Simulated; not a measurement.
**Te2Mo (001): surface energy and levels**

Aim: for Te2Mo, cut the (001) surface, relax it and get its surface energy and levels.

Program: an electronic-structure code. Level of theory: DFT PBEsol, scalar-relativistic, plane waves, PAW. These are calculated values, not measurements.

3 further runs of the same task are left out: 1 that didn't finish, 2 set aside as unsound or not needed.

## 1. Starting point

The structure is hexagonal, space group P6_3/mmc (No. 194). The conventional cell has a = 3.494 Å, b = 3.494 Å, c = 14.009 Å, α = 90.00°, β = 90.00°, γ = 120.00°. Te (site symmetry 3m) is surrounded by 3 Mo at 2.71 Å. Around Mo (site symmetry -6m2) lie 6 Te at 2.71 Å.

Structure file:

```xyz
6
Lattice="3.4940 0.0000 0.0000 -1.7470 3.0259 0.0000 0.0000 0.0000 14.0085" Properties=species:S:1:pos:R:3 pbc="T T T"
Te    0.0000    2.0173    8.7011
Te    1.7470    1.0086    1.6968
Te    0.0000    2.0173   12.3117
Te    1.7470    1.0086    5.3074
Mo    0.0000    2.0173    3.5021
Mo    1.7470    1.0086   10.5064
```

It is the result of an earlier relaxation at this level (volume 24.68 Å³/atom; gap on the mesh: 0.77 eV).

Bulk energy on matching settings, from an earlier run: -6233.7862 eV/atom.

## 2. The (001) slab

Miller indices refer to the conventional cell of the relaxed bulk, P6_3/mmc (No. 194): a = 3.494 Å, b = 3.494 Å, c = 14.009 Å, α = 90.00°, β = 90.00°, γ = 120.00°.

The slab is a (001) slab, 17.6 Å thick as cut, with 15 Å of vacuum; its outer planes are Te (top) and Te (bottom).

The slab as cut. Layers, bottom to top:

| plane | atoms per cell | height over the lowest (Å) |
| --- | --- | --- |
| 1 | Te | 0.00 |
| 2 | Mo | 1.81 |
| 3 | Te | 3.61 |
| 4 | Te | 7.00 |
| 5 | Mo | 8.81 |
| 6 | Te | 10.61 |
| 7 | Te | 14.01 |
| 8 | Mo | 15.81 |
| 9 | Te | 17.62 |

## 3. Single point on the unrelaxed (001) slab

The cell repeats along c, and a dipole correction in the vacuum removes the field between the copies.

Input file input.yaml:

```yaml
crystal:
  lattice:
    - [3.4939942499, 0.0, 0.0]
    - [-1.746997125, 3.0258877811, 0.0]
    - [0.0, 0.0, 32.6191517305]
  atoms:
    - { symbol: Te, position: [0.6666666667, 0.3333333333, 0.2299262734] }
    - { symbol: Mo, position: [0.3333333333, 0.6666666667, 0.2852712594] }
    - { symbol: Te, position: [0.6666666667, 0.3333333333, 0.3406162454] }
    - { symbol: Te, position: [0.3333333333, 0.6666666667, 0.444655014] }
    - { symbol: Mo, position: [0.6666666667, 0.3333333333, 0.5] }
    - { symbol: Te, position: [0.3333333333, 0.6666666667, 0.555344986] }
    - { symbol: Te, position: [0.6666666667, 0.3333333333, 0.6593837546] }
    - { symbol: Mo, position: [0.3333333333, 0.6666666667, 0.7147287406] }
    - { symbol: Te, position: [0.6666666667, 0.3333333333, 0.7700737266] }
basis:
  ecutwfc: 420
kpoints:
  mp_grid: { grid: [9, 9, 1] }
hamiltonian:
  xc: pbesol
scf:
  occupations: { method: gaussian, width: 0.05 }
output:
  forces: true
  stress: true
  eigenvalues: true
  write_density: true
  write_potential: true
  elf: true
  volumetric_format: npy
efield:
  axis: 3
  dipole_correction: true
  ramp_width: 0.04
```

The run is started by

```sh
> dft run input.yaml --threads 1 --pin off --max-ram 2560MiB --backend cpu --events-out ev --progress --plain --runs-dir out
```

Log:

```text
Warning: RAYON_NUM_THREADS=1 ignored (pool sized by the plan → 1); use --threads N
Engine: dft, aarch64-unknown-linux-gnu
Pseudopotentials: kind: paw
Pseudopotential: Te, paw, valence charge 16, recommended cutoff 420 eV (normal), Te.paw
Pseudopotential: Mo, paw, valence charge 14, recommended cutoff 420 eV (normal), Mo.paw
Functional definition: PBEsol
  exchange = pbesol_x
  correlation = pbesol_c
Crystal: 9 atoms, lattice volume = 344.864 Å³
Basis set: ecut = 420 eV, 6739 PW (Γ), exchange–correlation on 48×48×450 points (8 copies of the dense FFT grid, shifted against one another)
Bands: 83, of which v1, the nominal top of the filled ones, is band 69 counted from 1 (68 counted from 0)
Symmetry: 6 space group operations
k-points: 12 of 81 (time reversal used)
Non-local potential: Te, projectors of the file, l = 0: 2, l = 1: 2, l = 2: 2, l = 3: 2
Non-local potential: Mo, projectors of the file, l = 0: 3, l = 1: 2, l = 2: 2, l = 3: 1
PAW form: soft (Blöchl's): semilocal exchange-correlation on the pseudo side does not see the compensation charge
PAW frozen core: Te, regenerated for the run's functional, and the local potential with it (the file was generated under x = pbe(κ = 0.804, μ = 0.2195149727645171), c = pbe(β = 0.06672455060314922))
PAW frozen core: Mo, regenerated for the run's functional, and the local potential with it (the file was generated under x = pbe(κ = 0.804, μ = 0.2195149727645171), c = pbe(β = 0.06672455060314922))
PAW one-centre angular grid: Te, 590 points (default); XC on 64 Gauss nodes
PAW one-centre angular grid: Mo, 590 points (default); XC on 64 Gauss nodes
Initial density: superposition of atomic densities (neutral atoms: chi_scale 0, normalization atom), corrected by the library's trained network
Initial wavefunctions: pseudopotential atomic-orbital guess
Functional: x = pbesol(κ = 0.804, μ = 0.12345679012345678), c = pbesol(β = 0.046)
SCF iter   1: F=—  HF=-56103.999101 eV  |F-HF|=—  |Δ(HF+E_count)|=         —  Δρ=4.53e-3  dr2=1.24e-1  ethr=1.77e-3  p=0.000 e·Å  D=8.68e-14 V/Å  ΔV_dip=-0.00 eV  dr2_dipole=1.64e-6  V_vac-E_F(+/−)=4.34/4.34 eV  ⟨swp⟩=9.2  Hψ=4162  notcnv=0  defer=4
efield: sawtooth ramp at fractional position 0.9800 (placed from the atoms, in the widest stretch of the axis that holds none; the zero of the levels goes with the place), width 0.0400; the density the first Hamiltonian is built on has a dipole p = 0.000 e·Å; the dipole correction subtracts the counter field D = 8.68e-14 V/Å, which shifts the + side's vacuum level by -0.00 eV against the − side's; the planar-averaged density in the ramp window peaks in size at 7.4e-5 e/Å³
preconditioner: auto → Resta (q_TF=auto, 2.342 Å⁻¹)  ε∞=5.1  [insulator: Δε(μ)=0.912 eV  Ē_g=7.256 eV  σ=0.050 eV  W_gap=1.00  n_scr=90 (ndim 8)  ℏωp=14.7 eV  f_vac=0.358  D(μ)=0.00/eV (n_scr^D=0)  ε∞_Penn≈5.1  vacuum switching on, ρ_ref=3.8e-3 e/Å³]
SCF iter   2: F=—  HF=-56103.994779 eV  |F-HF|=—  |Δ(HF+E_count)|=   4.32e-3  Δρ=2.45e-3  dr2=4.85e-2  ethr=8.99e-5  p=0.000 e·Å  D=1.30e-4 V/Å  ΔV_dip=-0.00 eV  dr2_dipole=3.71e-6  V_vac-E_F(+/−)=4.58/4.58 eV  ⟨swp⟩=2.0  Hψ=1529  notcnv=0  defer=78
SCF iter   3: F=—  HF=-56103.993397 eV  |F-HF|=—  |Δ(HF+E_count)|=   1.38e-3  Δρ=1.59e-3  dr2=5.36e-3  ethr=3.52e-5  p=-0.000 e·Å  D=-9.41e-6 V/Å  ΔV_dip=0.00 eV  dr2_dipole=1.24e-7  V_vac-E_F(+/−)=4.43/4.43 eV  ⟨swp⟩=2.1  Hψ=1178  notcnv=0  defer=78
SCF iter   4: F=—  HF=-56103.995368 eV  |F-HF|=—  |Δ(HF+E_count)|=   1.97e-3  Δρ=6.21e-4  dr2=3.10e-3  ethr=3.88e-6  p=0.000 e·Å  D=2.85e-5 V/Å  ΔV_dip=-0.00 eV  dr2_dipole=2.69e-7  V_vac-E_F(+/−)=4.40/4.40 eV  ⟨swp⟩=2.3  Hψ=1336  notcnv=0  defer=78
SCF iter   5: F=—  HF=-56103.995267 eV  |F-HF|=—  |Δ(HF+E_count)|=   1.01e-4  Δρ=1.50e-4  dr2=1.60e-4  ethr=2.24e-6  p=-0.000 e·Å  D=-5.27e-6 V/Å  ΔV_dip=0.00 eV  dr2_dipole=1.22e-8  V_vac-E_F(+/−)=4.39/4.39 eV  ⟨swp⟩=2.1  Hψ=1113  notcnv=0  defer=78
SCF iter   6: F=—  HF=-56103.995320 eV  |F-HF|=—  |Δ(HF+E_count)|=   5.32e-5  Δρ=7.81e-5  dr2=5.79e-5  ethr=1.16e-7  p=0.000 e·Å  D=9.04e-6 V/Å  ΔV_dip=-0.00 eV  dr2_dipole=1.90e-8  V_vac-E_F(+/−)=4.38/4.38 eV  ⟨swp⟩=2.6  Hψ=1223  notcnv=0  defer=78
SCF iter   7: F=—  HF=-56103.995324 eV  |F-HF|=—  |Δ(HF+E_count)|=   4.24e-6  Δρ=5.01e-5  dr2=2.88e-5  ethr=4.20e-8  p=-0.000 e·Å  D=-4.52e-6 V/Å  ΔV_dip=0.00 eV  dr2_dipole=1.03e-8  V_vac-E_F(+/−)=4.38/4.38 eV  ⟨swp⟩=2.0  Hψ=1220  notcnv=0  defer=78
SCF iter   8: F=—  HF=-56103.995327 eV  |F-HF|=—  |Δ(HF+E_count)|=   2.64e-6  Δρ=1.92e-5  dr2=3.58e-6  ethr=2.09e-8  p=-0.000 e·Å  D=-1.04e-6 V/Å  ΔV_dip=0.00 eV  dr2_dipole=4.27e-10  V_vac-E_F(+/−)=4.37/4.37 eV  ⟨swp⟩=2.0  Hψ=1103  notcnv=0  defer=78
SCF iter   9: F=—  HF=-56103.995328 eV  |F-HF|=—  |Δ(HF+E_count)|=   1.09e-6  Δρ=5.81e-6  dr2=3.86e-7  ethr=2.59e-9  p=0.000 e·Å  D=4.14e-9 V/Å  ΔV_dip=-0.00 eV  dr2_dipole=1.84e-11  V_vac-E_F(+/−)=4.37/4.37 eV  ⟨swp⟩=2.0  Hψ=1223  notcnv=0  defer=78
SCF iter  10: F=-56103.995328 eV  HF=-56103.995328 eV  |F-HF|=1.43e-8  |Δ(HF+E_count)|=   1.63e-7  Δρ=1.99e-6  dr2=3.64e-8  ethr=7.25e-11  p=-0.000 e·Å  D=-2.79e-7 V/Å  ΔV_dip=0.00 eV  dr2_dipole=9.39e-12  V_vac-E_F(+/−)=4.37/4.37 eV  ⟨swp⟩=19.1  Hψ=7661  notcnv=0
SCF 1 converged in 10 iterations: F = -56103.995328 eV  dr2 = 3.64e-8
WARN: The output density's exchange-correlation potential varies sharply where the density is thin. Do not read a vacuum level from v_tot or v_xc, or from such a field of the output density. On a cell that repeats whose density bears no net charge and no dipole along the vacuum's axis use v_es (v_loc + v_h of the components); under efield.dipole_correction with no amplitude use v_es + v_field, which holds any external_charges[].barrier, or the levels of the report's work_function block, which leave it out; under a non-zero efield.amplitude the vacuum is tilted and has no level; on a cell that repeats and bears such a dipole with no correction it is tilted too, and efield.dipole_correction with no amplitude gives each side of its ramp a level where efield: is served; in a cell that repeats whose density bears a net charge (total_charge, or a fill off its count) it is curved and has none; of a slab under crystal.periodic whose density bears no net charge use v_es, which has a level on each side, short of where the two are joined; of another it falls or rises all the way out and has none; of a slab beside external_charges read slab_vacuum_level instead, which it has where they leave it neutral. The grid or the basis barely resolves most such structure, and the values can differ between equally converged runs; as a rule a tighter scf.convergence.dr2_threshold does not remove it. Where the density itself ripples (under the LDA too) a higher basis.ecutwfc lessens it. The files hold the spikes' plane waves up to the density's cutoff. Files: v_tot_of_output_density and the like, and their columns of v_z.tsv (output.write_potential); v_xc_of_output_density and the like, and their columns of v_comp_z.tsv (output.write_potential_components). Measured: with its Gaussian average of σ = 0.25 Å subtracted twice, the exchange-correlation potential is over 0.1 eV at 303 of the grid points where the equally averaged density (valence and model cores) is under 1e-3 e/Å³, and 0.537 eV at the most among them, at an averaged density of 1.2e-8 e/Å³. The input density's (outcome.potential() and, of a run that writes arrays, v_tot and v_xc) is over 0.1 eV, so measured, at 2 points of its own thin density, 0.130 eV at the most. See output.write_potential in the manual, Limitations
SCF converged after 10 iterations
Free energy (F): -56103.995328 eV
Harris-Foulkes:  -56103.995328 eV  (|F-HF|=1.43e-8)
Internal energy: -56103.995328 eV  (E = F + TS)
E sigma→0 (E₀):  -56103.995328 eV
Fermi energy:    6.768836 eV
Dipole field:    D = 0.000003 V/Å  (p = 0.000005 e·Å, saw-weighted, corrected)
Work function:   Φ+ = 4.3670 eV   Φ− = 4.3671 eV
Levels:          The Fermi level and band energies are counted from a zero that moves with the ramp; work functions are not
--- Per-component energies (eV) ---
  E_band       = -2551.623327
  E_kinetic    = 2417.560083
  E_local      = -132453.608434  (includes V_loc(G=0)·N_el)
  E_nonlocal   = -1408.764855
  E_hartree    = 66464.958062
  E_xc         = -1291.084234
  E_vxc        = -1315.317593  (∫ρ·V_xc dr)
  E_paw        = -36943.050291  (= ΣΔE_a)
  E_vpaw       = -2721.355249  (= ΣTr[D̂ρ^β])
  E_aug_tail   = -0.000884  (compensation charges beyond the density's cutoff)
  E_efield     = 0.000000  (sawtooth field / dipole correction)
  E_vefield    = 0.000000  (∫n·V_field dr)
  E_ewald      = 47107.118434
  E_core_change = 2.876789  (= ΣΔE_core)
  E_smearing   = -0.000000  (= −TS)
  E_closure    = 0.000000  (closes the sum)
  Σ components = -56103.995328   (vs F -56103.995328, Δ=0.00e0)
--- Forces (eV/Å), atoms counted from 1 ---
  atom   1  Te     0.00000000    -0.00000000     0.04818470
  atom   2  Mo     0.00000000     0.00000000    -0.05357406
  atom   3  Te     0.00000000    -0.00000000     0.00852227
  atom   4  Te     0.00000000     0.00000000    -0.00254384
  atom   5  Mo     0.00000000    -0.00000000    -0.00001186
  atom   6  Te     0.00000000     0.00000000     0.00255038
  atom   7  Te     0.00000000    -0.00000000    -0.00849603
  atom   8  Mo    -0.00000000     0.00000000     0.05358200
  atom   9  Te     0.00000000    -0.00000000    -0.04821655
  max |Σ_I F_I| component: 2.98e-6 eV/Å
--- Stress (GPa, compression-positive) ---
       -0.057698       0.000000       0.000000
       -0.000000      -0.057698       0.000000
        0.000000       0.000000      -0.082703
  P = ⅓ Tr σ = -0.0660 GPa (-0.660 kbar)
--- Band table (eV; the first three rows and the last of 12) ---
  k-point 0: bands = ["-54.3293", "-54.3286", "-54.3286", "-30.2555", "-30.2555", "-30.2456", "-30.2456", "-30.2456", "-30.2456", "-30.2432", "-30.2432", "-30.2287", "-30.2287", "-30.2287", "-30.2287", "-30.1889", "-30.1889", "-30.1791", "-30.1791", "-30.1787", "-30.1787", "-30.1775", "-30.1775", "-30.1686", "-30.1599", "-30.1587", "-30.1583", "-30.1575", "-30.1575", "-30.1575", "-30.1575", "-30.1358", "-30.1358", "-28.5355", "-28.5355", "-28.5351", "-28.3615", "-28.3615", "-28.3594", "-28.3594", "-28.3593", "-28.3593", "-6.7165", "-6.6033", "-6.4857", "-5.8027", "-5.6116", "-5.4576", "0.5735", "1.0022", "1.4922", "3.5317", "4.3026", "4.5695", "4.5695", "4.5791", "4.5791", "4.5818", "4.5818", "5.1422", "5.3658", "5.3658", "5.3807", "5.3807", "5.3898", "5.3898", "5.4468", "6.1697", "6.3023", "9.3882", "9.3882", "9.4351", "9.4351", "9.4882", "9.4882", "9.6632", "9.6632", "9.7593", "9.7593", "9.8290", "9.8290", "10.5854", "10.7171"]
  k-point 1: bands = ["-54.3281", "-54.3274", "-54.3274", "-30.2542", "-30.2525", "-30.2454", "-30.2449", "-30.2449", "-30.2426", "-30.2426", "-30.2405", "-30.2303", "-30.2302", "-30.2260", "-30.2260", "-30.1900", "-30.1897", "-30.1818", "-30.1802", "-30.1800", "-30.1799", "-30.1795", "-30.1779", "-30.1674", "-30.1606", "-30.1606", "-30.1584", "-30.1580", "-30.1580", "-30.1572", "-30.1569", "-30.1344", "-30.1344", "-28.5264", "-28.5264", "-28.5260", "-28.3795", "-28.3774", "-28.3774", "-28.3648", "-28.3627", "-28.3626", "-6.5382", "-6.4261", "-6.3090", "-5.6720", "-5.4867", "-5.3388", "0.7672", "1.1883", "1.6781", "3.4228", "4.0652", "4.1877", "4.1940", "4.2105", "4.5965", "4.7128", "4.7260", "4.7323", "5.1354", "5.1549", "5.1678", "5.3019", "5.3147", "5.5412", "5.5525", "6.1771", "6.2153", "8.8060", "8.8113", "8.8454", "8.8546", "8.9143", "8.9468", "9.2353", "9.3249", "9.4561", "9.5302", "9.6278", "9.6772", "10.8206", "10.9570"]
  k-point 2: bands = ["-54.3250", "-54.3244", "-54.3243", "-30.2519", "-30.2509", "-30.2451", "-30.2451", "-30.2450", "-30.2352", "-30.2352", "-30.2337", "-30.2332", "-30.2331", "-30.2191", "-30.2191", "-30.1925", "-30.1914", "-30.1897", "-30.1842", "-30.1842", "-30.1819", "-30.1816", "-30.1786", "-30.1665", "-30.1665", "-30.1644", "-30.1591", "-30.1591", "-30.1546", "-30.1540", "-30.1536", "-30.1309", "-30.1309", "-28.5036", "-28.5036", "-28.5034", "-28.4250", "-28.4229", "-28.4228", "-28.3732", "-28.3711", "-28.3710", "-6.0309", "-5.9242", "-5.8101", "-5.3013", "-5.1347", "-5.0056", "1.2665", "1.6473", "2.1128", "3.0450", "3.1654", "3.2602", "3.2796", "3.5136", "3.6811", "4.6377", "4.6655", "4.6873", "4.9031", "5.0717", "5.0968", "5.1230", "5.1394", "5.3544", "5.3945", "5.6079", "5.6610", "7.7545", "7.8999", "8.0867", "8.3664", "8.5203", "8.5788", "8.6366", "8.7528", "8.8492", "9.6702", "9.8301", "9.9588", "11.3801", "11.5018"]
  k-point 11: bands = ["-54.3177", "-54.3170", "-54.3170", "-30.2619", "-30.2504", "-30.2503", "-30.2372", "-30.2302", "-30.2296", "-30.2277", "-30.2277", "-30.2172", "-30.2171", "-30.2144", "-30.2144", "-30.2094", "-30.1973", "-30.1972", "-30.1968", "-30.1861", "-30.1861", "-30.1843", "-30.1839", "-30.1663", "-30.1663", "-30.1646", "-30.1645", "-30.1607", "-30.1495", "-30.1495", "-30.1455", "-30.1235", "-30.1235", "-28.4863", "-28.4842", "-28.4841", "-28.4498", "-28.4498", "-28.4498", "-28.4404", "-28.4381", "-28.4381", "-4.1487", "-4.1323", "-4.1322", "-3.9652", "-3.9461", "-3.9461", "1.4500", "1.5364", "1.6239", "1.6463", "1.6772", "1.6915", "2.1589", "2.2861", "2.3841", "2.8182", "2.8819", "3.0618", "3.2654", "3.4655", "3.4954", "4.3998", "4.4444", "4.4818", "6.0950", "6.1852", "6.2773", "7.4045", "7.4056", "7.4097", "7.6529", "8.0138", "8.3734", "8.7750", "8.8033", "8.8467", "10.1673", "10.2435", "10.3917", "10.8316", "11.3785"]
```

Wall time 67 s (1 thread of Arm Neoverse V1, shared host); peak memory 0.63 GiB.

This gives gap on the mesh 0.94 eV; ionisation potential 4.83 eV; electron affinity 3.90 eV.

Plane-averaged electrostatic potential energy of an electron across the slab, counted from the valence-band top:

z (Å), V (eV) and a bar:
```
     1.74       4.83 ##############################
     2.32       4.83 ##############################
     2.90       4.83 ##############################
     3.48       4.83 ##############################
     4.06       4.83 ##############################
     4.64       4.81 ##############################
     5.22       4.72 ##############################
     5.80       4.26 #############################
     6.38       1.89 #########################
     7.25      -1.21 ####################
     7.83      -2.34 ###################
     8.41      -4.83 ###############
     8.99     -12.11 ###
     9.57     -12.85 ##
    10.15      -4.95 ###############
    10.73      -2.97 ##################
    11.31      -0.71 #####################
    11.89      -2.31 ###################
    12.47       3.25 ############################
    13.05       3.56 ############################
    13.63      -1.09 #####################
    14.21      -1.67 ####################
    14.79      -1.82 ####################
    15.37      -4.84 ###############
    15.95     -11.43 ####
    16.82      -9.01 ########
    17.40      -4.97 ###############
    17.98      -0.35 ######################
    18.56      -2.94 ##################
    19.14       0.85 ########################
    19.72       3.81 ############################
    20.30       2.55 ##########################
    20.88      -3.34 #################
    21.46       0.17 #######################
    22.04      -4.34 ################
    22.62      -6.05 #############
    23.20     -14.22 
    23.78      -9.78 #######
    24.36      -4.92 ###############
    24.94      -0.73 #####################
    25.52      -2.60 ##################
    26.39       2.89 ###########################
    26.97       4.45 #############################
    27.55       4.76 ##############################
    28.12       4.82 ##############################
    28.70       4.83 ##############################
    29.28       4.83 ##############################
    29.86       4.83 ##############################
    30.44       4.83 ##############################
    31.02       4.83 ##############################
```

Density in a lattice plane of the grid's cell (edges 3.49 and 32.62 Å, at 0.333 of the third edge), which holds Te and Mo.

Ten even steps from ' ' (0.00 e/Å³) to '@' (12.05 e/Å³):
```
            
            
            
            
        ::  
            
      ::@@::
            
            
      --++--
            
            
      ::@@::
            
        ::  
            
            
            
            
            
```
Columns run along the first of these edges and rows up along the second, over one cell in 6 and 20 even steps from the bottom left corner. Atoms in the plane (fractional): Te at (0.67, 0.23), Te at (0.67, 0.34), Mo at (0.67, 0.50), Te at (0.67, 0.66), Te at (0.67, 0.77).

ELF in the same plane.

Ten even steps from ' ' (0.00) to '@' (0.74):
```
            
            
      ::==::
%%..%%@@%%@@
##::##++--++
::::::++++++
##::##==  ==
..--..  ..  
##**##++--++
::==::@@--@@
##**##++--++
..--..  ..  
##::##==  ==
::::::++++++
##::##++--++
%%..%%@@%%@@
      ::==::
            
            
            
```
Columns run along the first of these edges and rows up along the second, over one cell in 6 and 20 even steps from the bottom left corner. Atoms in the plane (fractional): Te at (0.67, 0.23), Te at (0.67, 0.34), Mo at (0.67, 0.50), Te at (0.67, 0.66), Te at (0.67, 0.77).

Both are smooth fields of the valence electrons: close to the nuclei they are not physical.

The highest ELF values outside the cores: 0.87 beside Te, off the lines to its neighbours, 1.5 Å from Te; 0.64 on the Te–Mo line, 1.2 Å from Te.

(Continued in part 2 of 2.)
